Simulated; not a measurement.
# TlNi2S2: magnetic order and moments, part 2 of 2

The task, for TlNi2S2: sweep the held total moment.

DFT PBE, scalar-relativistic, plane waves, PAW. The steps go on from the part before.

**7. Held total moment set to 3 μB**

input.yaml

```yaml
crystal:
  lattice:
    - [-1.896, 1.896, 6.385]
    - [1.896, -1.896, 6.385]
    - [1.896, 1.896, -6.385]
  atoms:
    - { symbol: Tl, position: [0.0, 0.0, 0.0] }
    - { symbol: Ni, position: [0.75, 0.25, 0.5] }
    - { symbol: Ni, position: [0.25, 0.75, 0.5] }
    - { symbol: S, position: [0.36, 0.36, 0.0] }
    - { symbol: S, position: [0.64, 0.64, 0.0] }
basis:
  ecutwfc: 420
kpoints:
  mp_grid: { grid: [14, 14, 14] }
hamiltonian:
  xc: pbe
scf:
  occupations: { method: gaussian, width: 0.1 }
  lower_state_search: "off"
output:
  forces: true
  stress: true
  eigenvalues: true
magnetization:
  spin_polarized: true
  initial_magnetization: 3.0
  spin_locking: { lock_magnetization: hard }
```

The run is started by

```console
> dft run input.yaml --threads 1 --pin off --max-ram 2560MiB --backend cpu --events-out ev --progress --plain --runs-dir out
```

Output (excerpt; [...] marks lines left out):

```text
Warning: output.stress: scf.convergence.dr2_threshold = 1e-7 eV (the SCF's general default) is looser than the 5e-10 eV advised for a printed stress (1e-10 eV for each atom of the cell: 5). What an SCF threshold leaves in a stress goes as its square root, and in the free energy as the [...]
Warning: RAYON_NUM_THREADS=1 ignored (pool sized by the plan → 1); use --threads N
[...]
Pseudopotentials: kind: paw
Pseudopotential: Tl, paw, valence charge 13, recommended cutoff 420 eV (normal), Tl.paw
Pseudopotential: Ni, paw, valence charge 18, recommended cutoff 420 eV (normal), Ni.paw
Pseudopotential: S, paw, valence charge 6, recommended cutoff 420 eV (normal), S.paw
Functional definition: PBE
[...]
Crystal: 5 atoms, lattice volume = 91.812 Å³
Basis set: ecut = 420 eV, 1817 PW (Γ), FFT grids on a1+a3, a2+a3, a3, exchange–correlation on 54×54×96 points (8 copies of the dense FFT grid, shifted against one another)
Bands: 39, of which v1, the nominal top of the filled ones, is band 31 counted from 1 (30 counted from 0)
[...]
Magnetization: 3.0000 μB (32.0000 up, 29.0000 down)
Absolute magnetization: 3.0785 μB (∫|ρ↑−ρ↓|, with the PAW one-centre terms)
Spin contamination: 0.0167 ħ² per cell (⟨S²⟩ above its minimum at these occupations)
Per-site moments (μB) at R_I (Å): [(0.0422216145231169, 1.3293679451364284), (1.0915382511072005, 0.9733599925010078), (1.091538251107201, 0.9733599925010078), (0.2699225749599135, 0.973359992501008), (0.2699225749599129, 0.9733599925010078)]
Free energy (F): -24928.937810 eV
[...]
E sigma→0 (E₀):  -24928.929200 eV
Entropy (-TS):   -0.017220 eV (-3.444 meV/atom)
Fermi energy:    10.421993 (↑ 11.082269, ↓ 10.232152) eV
[...]
--- Forces (eV/Å), atoms counted from 1 ---
  atom   1  Tl     0.00000000     0.00000000     0.00000000
  atom   2  Ni     0.00000000    -0.00000000     0.00000000
  atom   3  Ni     0.00000000     0.00000000     0.00000000
  atom   4  S      0.00000000     0.00000000    -1.22878485
  atom   5  S      0.00000000     0.00000000     1.22878485
[...]
--- Stress (GPa, compression-positive) ---
       -2.177485       0.000000      -0.000000
        0.000000      -2.177485       0.000000
       -0.000000      -0.000000      -0.882847
  P = ⅓ Tr σ = -1.7459 GPa (-17.459 kbar)
--- Band table (eV; the first three rows and the last of 488) ---
[...]
```

Wall time 2.2 min (1 thread of Arm Neoverse V1, shared host); peak memory 1.2 GiB.

Result: -4985.7858 eV/atom at zero smearing, pressure -1.75 GPa, largest force 1.229 eV/Å and no gap on the mesh. Site moments in spheres: Ni +1.09 (×2), S +0.27 (×2) μB; cell moment 3.00 μB.

**8. Held total moment set to 3.75 μB**

input.yaml, as its differences from that of step 7:

```diff
@@ -26,3 +26,3 @@
   spin_polarized: true
-  initial_magnetization: 3.0
+  initial_magnetization: 3.75
   spin_locking: { lock_magnetization: hard }
```

The run is started by

```console
> dft run input.yaml --threads 1 --pin off --max-ram 2560MiB --backend cpu --events-out ev --progress --plain --runs-dir out
```

Output (excerpt; [...] marks lines left out):

```text
[...]
SCF converged after 12 iterations
Stability checked in part: among states of this total moment the steps that led to this state did not find it unstable. No probe was made; neither looks for a lower state of another moment (fixed_total_moment; see scf.lower_state_search)
Magnetization: 3.7500 μB (32.3750 up, 28.6250 down)
Absolute magnetization: 3.7712 μB (∫|ρ↑−ρ↓|, with the PAW one-centre terms)
Spin contamination: 0.0127 ħ² per cell (⟨S²⟩ above its minimum at these occupations)
Per-site moments (μB) at R_I (Å): [(0.14129212564730403, 1.3293679451364284), (1.2048783538841186, 0.9733599925010078), (1.204878353884118, 0.9733599925010078), (0.34094733334985544, 0.973359992501008), (0.3409473333498551, 0.9733599925010078)]
Free energy (F): -24928.138062 eV
[...]
E sigma→0 (E₀):  -24928.131847 eV
Entropy (-TS):   -0.012429 eV (-2.486 meV/atom)
Fermi energy:    11.132909 (↑ 12.396913, ↓ 9.868906) eV
[...]
--- Forces (eV/Å), atoms counted from 1 ---
  atom   1  Tl     0.00000000     0.00000000     0.00000000
  atom   2  Ni     0.00000000     0.00000000     0.00000000
  atom   3  Ni    -0.00000000     0.00000000     0.00000000
  atom   4  S      0.00000000     0.00000000    -1.40285722
  atom   5  S      0.00000000    -0.00000000     1.40285722
[...]
--- Stress (GPa, compression-positive) ---
       -1.288791       0.000000       0.000000
        0.000000      -1.288791      -0.000000
        0.000000       0.000000       0.756570
  P = ⅓ Tr σ = -0.6070 GPa (-6.070 kbar)
--- Band table (eV; the first three rows and the last of 488) ---
[...]
```

Run time: 2.3 min. Hardware: 1 thread of Arm Neoverse V1, shared host; peak memory 1.2 GiB.

Read-out: -4985.6264 eV/atom at zero smearing, pressure -0.61 GPa, largest force 1.403 eV/Å and no gap on the mesh. Site moments in spheres: Tl +0.14, Ni +1.20 (×2), S +0.34 (×2) μB; cell moment 3.75 μB.

**9. Held total moment set to 4.5 μB**

input.yaml, as its differences from that of step 8:

```diff
@@ -26,3 +26,3 @@
   spin_polarized: true
-  initial_magnetization: 3.75
+  initial_magnetization: 4.5
   spin_locking: { lock_magnetization: hard }
```

The run is started by

```console
> dft run input.yaml --threads 1 --pin off --max-ram 2560MiB --backend cpu --events-out ev --progress --plain --runs-dir out
```

Output (excerpt; [...] marks lines left out):

```text
Warning: output.stress: scf.convergence.dr2_threshold = 1e-7 eV (the SCF's general default) is looser than the 5e-10 eV advised for a printed stress (1e-10 eV for each atom of the cell: 5). What an SCF threshold leaves in a stress goes as its square root, and in the free energy as the [...]
Warning: RAYON_NUM_THREADS=1 ignored (pool sized by the plan → 1); use --threads N
[...]
[... 5 set-up lines as earlier in the session ...]
[...]
Crystal: 5 atoms, lattice volume = 91.812 Å³
Basis set: ecut = 420 eV, 1817 PW (Γ), FFT grids on a1+a3, a2+a3, a3, exchange–correlation on 54×54×96 points (8 copies of the dense FFT grid, shifted against one another)
Bands: 40, of which v1, the nominal top of the filled ones, is band 31 counted from 1 (30 counted from 0)
[...]
Magnetization: 4.5000 μB (32.7500 up, 28.2500 down)
Absolute magnetization: 4.5056 μB (∫|ρ↑−ρ↓|, with the PAW one-centre terms)
Spin contamination: 0.0108 ħ² per cell (⟨S²⟩ above its minimum at these occupations)
Per-site moments (μB) at R_I (Å): [(0.2351995025942622, 1.3293679451364284), (1.3061458078339971, 0.9733599925010078), (1.3061458078339976, 0.9733599925010078), (0.42059328563547405, 0.973359992501008), (0.42059328563547355, 0.9733599925010078)]
Free energy (F): -24927.044362 eV
[...]
E sigma→0 (E₀):  -24927.038616 eV
Entropy (-TS):   -0.011493 eV (-2.299 meV/atom)
Fermi energy:    10.984195 (↑ 12.644592, ↓ 9.323797) eV
[...]
--- Forces (eV/Å), atoms counted from 1 ---
  atom   1  Tl    -0.00000000     0.00000000     0.00000000
  atom   2  Ni    -0.00000000     0.00000000     0.00000000
  atom   3  Ni    -0.00000000     0.00000000     0.00000000
  atom   4  S      0.00000000    -0.00000000    -1.49887372
  atom   5  S     -0.00000000    -0.00000000     1.49887372
[...]
--- Stress (GPa, compression-positive) ---
        0.074096       0.000000       0.000000
        0.000000       0.074096       0.000000
        0.000000       0.000000       2.568146
  P = ⅓ Tr σ = 0.9054 GPa (9.054 kbar)
--- Band table (eV; the first three rows and the last of 488) ---
[...]
```

Wall time 2.5 min (1 thread of Arm Neoverse V1, shared host); peak memory 1.2 GiB.

Result: -4985.4077 eV/atom at zero smearing, pressure 0.91 GPa, largest force 1.499 eV/Å and no gap on the mesh. Site moments in spheres: Tl +0.24, Ni +1.31 (×2), S +0.42 (×2) μB; cell moment 4.50 μB.

**10. Held total moment set to 5.25 μB**

input.yaml, as its differences from that of step 9:

```diff
@@ -26,3 +26,3 @@
   spin_polarized: true
-  initial_magnetization: 4.5
+  initial_magnetization: 5.25
   spin_locking: { lock_magnetization: hard }
```

The run is started by

```console
> dft run input.yaml --threads 1 --pin off --max-ram 2560MiB --backend cpu --events-out ev --progress --plain --runs-dir out
```

Output (excerpt; [...] marks lines left out):

```text
[...]
SCF converged after 13 iterations
Stability checked in part: among states of this total moment the steps that led to this state did not find it unstable. No probe was made; neither looks for a lower state of another moment (fixed_total_moment; see scf.lower_state_search)
an eigenvalue changed by more than its tolerance at an iteration that met the thresholds in force, so the SCF went on 1 time: the last check found none over its tolerance
Magnetization: 5.2500 μB (33.1250 up, 27.8750 down)
Absolute magnetization: 5.2529 μB (∫|ρ↑−ρ↓|, with the PAW one-centre terms)
Spin contamination: 0.0097 ħ² per cell (⟨S²⟩ above its minimum at these occupations)
Per-site moments (μB) at R_I (Å): [(0.32633735076575443, 1.3293679451364284), (1.4099486045565415, 0.9733599925010078), (1.4099486045565415, 0.9733599925010078), (0.49915095837265144, 0.973359992501008), (0.49915095837265105, 0.9733599925010078)]
Free energy (F): -24925.645547 eV
[...]
E sigma→0 (E₀):  -24925.638804 eV
Entropy (-TS):   -0.013486 eV (-2.697 meV/atom)
Fermi energy:    10.857754 (↑ 12.927037, ↓ 8.788472) eV
[...]
--- Forces (eV/Å), atoms counted from 1 ---
  atom   1  Tl    -0.00000000     0.00000000    -0.00000000
  atom   2  Ni    -0.00000000     0.00000000     0.00000000
  atom   3  Ni     0.00000000    -0.00000000     0.00000000
  atom   4  S      0.00000000    -0.00000000    -1.32417424
  atom   5  S      0.00000000     0.00000000     1.32417424
[...]
--- Stress (GPa, compression-positive) ---
        1.723400       0.000000       0.000000
        0.000000       1.723400      -0.000000
        0.000000       0.000000       4.634791
  P = ⅓ Tr σ = 2.6939 GPa (26.939 kbar)
--- Band table (eV; the first three rows and the last of 488) ---
[...]
```

It took 2.9 min on 1 thread of Arm Neoverse V1, shared host; peak memory 1.2 GiB.

Read-out: -4985.1278 eV/atom at zero smearing, pressure 2.69 GPa, largest force 1.324 eV/Å and no gap on the mesh. Site moments in spheres: Tl +0.33, Ni +1.41 (×2), S +0.50 (×2) μB; cell moment 5.25 μB.

**11. Held total moment: 6 μB**

input.yaml, as its differences from that of step 10:

```diff
@@ -26,3 +26,3 @@
   spin_polarized: true
-  initial_magnetization: 5.25
+  initial_magnetization: 6.0
   spin_locking: { lock_magnetization: hard }
```

The run is started by

```console
> dft run input.yaml --threads 1 --pin off --max-ram 2560MiB --backend cpu --events-out ev --progress --plain --runs-dir out
```

Output (excerpt; [...] marks lines left out):

```text
Warning: output.stress: scf.convergence.dr2_threshold = 1e-7 eV (the SCF's general default) is looser than the 5e-10 eV advised for a printed stress (1e-10 eV for each atom of the cell: 5). What an SCF threshold leaves in a stress goes as its square root, and in the free energy as the [...]
Warning: RAYON_NUM_THREADS=1 ignored (pool sized by the plan → 1); use --threads N
[...]
[... 5 set-up lines as earlier in the session ...]
[...]
Crystal: 5 atoms, lattice volume = 91.812 Å³
Basis set: ecut = 420 eV, 1817 PW (Γ), FFT grids on a1+a3, a2+a3, a3, exchange–correlation on 54×54×96 points (8 copies of the dense FFT grid, shifted against one another)
Bands: 41, of which v1, the nominal top of the filled ones, is band 31 counted from 1 (30 counted from 0)
[...]
Magnetization: 6.0000 μB (33.5000 up, 27.5000 down)
Absolute magnetization: 6.0033 μB (∫|ρ↑−ρ↓|, with the PAW one-centre terms)
Spin contamination: 0.0086 ħ² per cell (⟨S²⟩ above its minimum at these occupations)
Per-site moments (μB) at R_I (Å): [(0.43853723138942613, 1.3293679451364284), (1.5033995036265506, 0.9733599925010078), (1.503399503626551, 0.9733599925010078), (0.575145170451113, 0.973359992501008), (0.5751451704511124, 0.9733599925010078)]
Free energy (F): -24923.971579 eV
[...]
E sigma→0 (E₀):  -24923.960792 eV
Entropy (-TS):   -0.021574 eV (-4.315 meV/atom)
Fermi energy:    10.822811 (↑ 13.206850, ↓ 8.438772) eV
[...]
--- Forces (eV/Å), atoms counted from 1 ---
  atom   1  Tl    -0.00000000    -0.00000000    -0.00000000
  atom   2  Ni     0.00000000     0.00000000     0.00000000
  atom   3  Ni     0.00000000     0.00000000     0.00000000
  atom   4  S     -0.00000000    -0.00000000    -0.98580790
  atom   5  S     -0.00000000    -0.00000000     0.98580790
[...]
--- Stress (GPa, compression-positive) ---
        3.765384       0.000000       0.000000
        0.000000       3.765384      -0.000000
        0.000000      -0.000000       5.745613
  P = ⅓ Tr σ = 4.4255 GPa (44.255 kbar)
--- Band table (eV; the first three rows and the last of 488) ---
[...]
```

It took 2.4 min on 1 thread of Arm Neoverse V1, shared host; peak memory 1.2 GiB.

Read-out: -4984.7922 eV/atom at zero smearing, pressure 4.43 GPa, largest force 0.986 eV/Å and no gap on the mesh. Site moments in spheres: Tl +0.44, Ni +1.50 (×2), S +0.58 (×2) μB; cell moment 6.00 μB.

**12. What the held total moment changes**

The total moment of the cell is held at each value, at fixed atoms.

```csv
held moment (μB/cell),energy above the lowest (meV/atom),pressure (GPa)
0.00,1.99,-4.6
0.75,1.65,-4.4
1.50,0.00,-3.9
2.25,0.39,-3.0
3.00,11.0,-1.7
3.75,170,-0.6
4.50,389,0.9
5.25,669,2.7
6.00,1005,4.4
```

**13. Outcome**

This closing draws on all 2 parts.

| quantity | value |
| --- | --- |
| held moment of lowest energy | 1.50 μB/cell |

In words: The energy is lowest at 1.50 μB per cell on this grid, 1.99 meV/atom under the state without net moment. The pressure climbs by 9.0 GPa from the first to the last point: a larger moment wants a larger cell. The listed cell is far from this method's equilibrium (-4.6 GPa, forces up to 1.79 eV/Å), so its values are not those of the relaxed crystal. Spin-orbit coupling is left out for Tl.
